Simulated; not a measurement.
**GeC (singlet): inputs that go wrong at distance Ge1–C2 = 2.606 Å**

2 inputs are run for GeC (singlet) as typed; the log has to tell whether the result can be used and what must change.

The runs use an electronic-structure code, Gaussian basis; the settings change from run to run.

26 further runs of the same task are left out: 2 for a known fault of the program, 15 that didn't finish, 9 set aside as unsound or not needed.

## Step 1: What is computed

The geometry derives from a PBE0/def2-TZVP stationary point (not a proven minimum). One bond is set to the value named and the two fragments are kept rigid. No spin-orbit coupling is included. 

2 atoms, charge 0, spin multiplicity 1.

Atoms are counted from 1 here; the program's logs count them from 0.

No contacts short enough for the rule that draws bonds.

## Step 2: Attempt 1

in.yaml

```yaml
crystal:
  periodic: [false, false, false]
  atoms:
    - {symbol: Ge, position_ang: [0.000000, 0.000000, 0.000000]}
    - {symbol: C, position_ang: [0.000000, 0.000000, 2.606000]}
basis:
  gaussian: {orbitals: 6-31G}
correlation: {method: sc_nevpt2, electrons: outside_noble_gas, active_space: {window: {electrons: 14, orbitals: 14}}}
```

Run with:

```
> dft run in.yaml --threads 1 --pin off --events-out ev --progress --plain --max-ram 2393MiB
```

What it wrote:

```text
Functional definition: HF
  name "HF"
  cite "Fock, Z. Phys. 61, 126 (1930) doi:10.1007/BF01340294"
  parent pbe
  exchange = exact_x
  correlation = 0
377 factors; integrals over basis functions are off by at most 5.9e-4 eV
mean field evaluation 1: about -57485.4724 eV, gradient 6.2e0 eV
mean field evaluation 2: about -57485.4912 eV, gradient 6.3e0 eV
mean field evaluation 4: about -57485.7148 eV, gradient 1.3e0 eV
mean field evaluation 8: about -57485.6760 eV, gradient 3.9e-1 eV
mean field evaluation 16: about -57485.9556 eV, gradient 3.0e-4 eV
mean field evaluation 32: about -57484.9092 eV, gradient 3.0e-4 eV
mean field evaluation 64: about -57485.9556 eV, gradient 2.4e-6 eV
mean field evaluation 96: about -57485.7958 eV, gradient 1.6e0 eV
mean field evaluation 128: about -57485.9540 eV, gradient 1.5e-1 eV
mean field evaluation 160: about -57485.9554 eV, gradient 8.2e-2 eV
mean field evaluation 192: about -57485.6684 eV, gradient 7.2e-2 eV
mean field evaluation 224: about -57485.6794 eV, gradient 3.1e-1 eV
mean field evaluation 256: about -57485.6708 eV, gradient 9.5e-2 eV
mean field -57485.95563897 eV, -2112.5699043519 hartree, gradient 6.4e-6 eV, S^2 0.000000; 9 other end points of the search recorded, 0 dependent functions left out; unrestricted orbitals would lower it
reference -57485.95563897 eV, -2112.5699043519 hartree; 19, 19 occupied and 19, 19 virtual orbitals, 377 factors
Error: with vectors over 11778624 determinants and the model space of their search the run needs 4.14 GiB of the host's memory, and 2.33 GiB are given
refused for memory
```

Run time: 4.3 s. Hardware: 1 thread of AMD EPYC 7R43, shared host.

**Diagnosis.** The program refused it for memory. The method needs more than --max-ram allows. 

## Step 3: Attempt 2

in.yaml

```yaml
crystal:
  periodic: [false, false, false]
  atoms:
    - {symbol: Ge, position_ang: [0.000000, 0.000000, 0.000000]}
    - {symbol: C, position_ang: [0.000000, 0.000000, 2.606000]}
basis:
  gaussian: {orbitals: def2-SVP}
correlation: {method: sc_nevpt2, electrons: outside_noble_gas, active_space: {window: {electrons: 2, orbitals: 2}, states: [{multiplicity: 1, irrep: E1u, weights: [1]}]}}
```

The command is unchanged.

What it wrote:

```text
Functional definition: HF
  name "HF"
  cite "Fock, Z. Phys. 61, 126 (1930) doi:10.1007/BF01340294"
  parent pbe
  exchange = exact_x
  correlation = 0
726 factors; integrals over basis functions are off by at most 1.2e-7 eV
mean field evaluation 1: about -57485.7003 eV, gradient 1.4e1 eV
mean field evaluation 2: about -57485.7288 eV, gradient 1.4e1 eV
mean field evaluation 4: about -57486.6988 eV, gradient 1.5e0 eV
mean field evaluation 8: about -57486.7203 eV, gradient 2.7e-1 eV
mean field evaluation 16: about -57486.8440 eV, gradient 1.8e-1 eV
mean field evaluation 32: about -57485.5931 eV, gradient 2.5e0 eV
mean field evaluation 64: about -57462.4861 eV, gradient 3.5e1 eV
mean field evaluation 96: about -57486.1367 eV, gradient 3.1e0 eV
mean field evaluation 128: about -57485.9231 eV, gradient 6.7e0 eV
mean field evaluation 160: about -57484.7462 eV, gradient 5.1e-3 eV
mean field evaluation 192: about -57484.7453 eV, gradient 2.1e1 eV
mean field evaluation 224: about -57486.7029 eV, gradient 7.5e-7 eV
mean field evaluation 256: about -57486.8057 eV, gradient 2.3e0 eV
mean field -57486.84692161 eV, -2112.6026583849 hartree, gradient 2.2e-6 eV, S^2 0.000000; 15 other end points of the search recorded, 0 dependent functions left out; unrestricted orbitals would lower it
reference -57486.84692161 eV, -2112.6026583849 hartree; 19, 19 occupied and 27, 27 virtual orbitals, 726 factors
Error: the irrep E1u is not accepted for these orbitals, which take A1, B1, B2, A2, or 1 to 4
```

Wall time 6.5 s (1 thread of AMD EPYC 7R43, shared host).

What is wrong: The run stopped with an error. The symmetry label isn't in the molecule's group. Cure: name an irrep that the log lists.

## Step 4: Summary

| attempt | level | ended | cause | time |
| --- | --- | --- | --- | --- |
| 1 | NEVPT2(14,14)/6-31G | out of memory | the method needs more than --max-ram allows | 4.3 s |
| 2 | NEVPT2(2,2)/def2-SVP | stopped by an error | the symmetry label isn't in the molecule's group | 6.5 s |

1 out of memory, 1 stopped by an error.
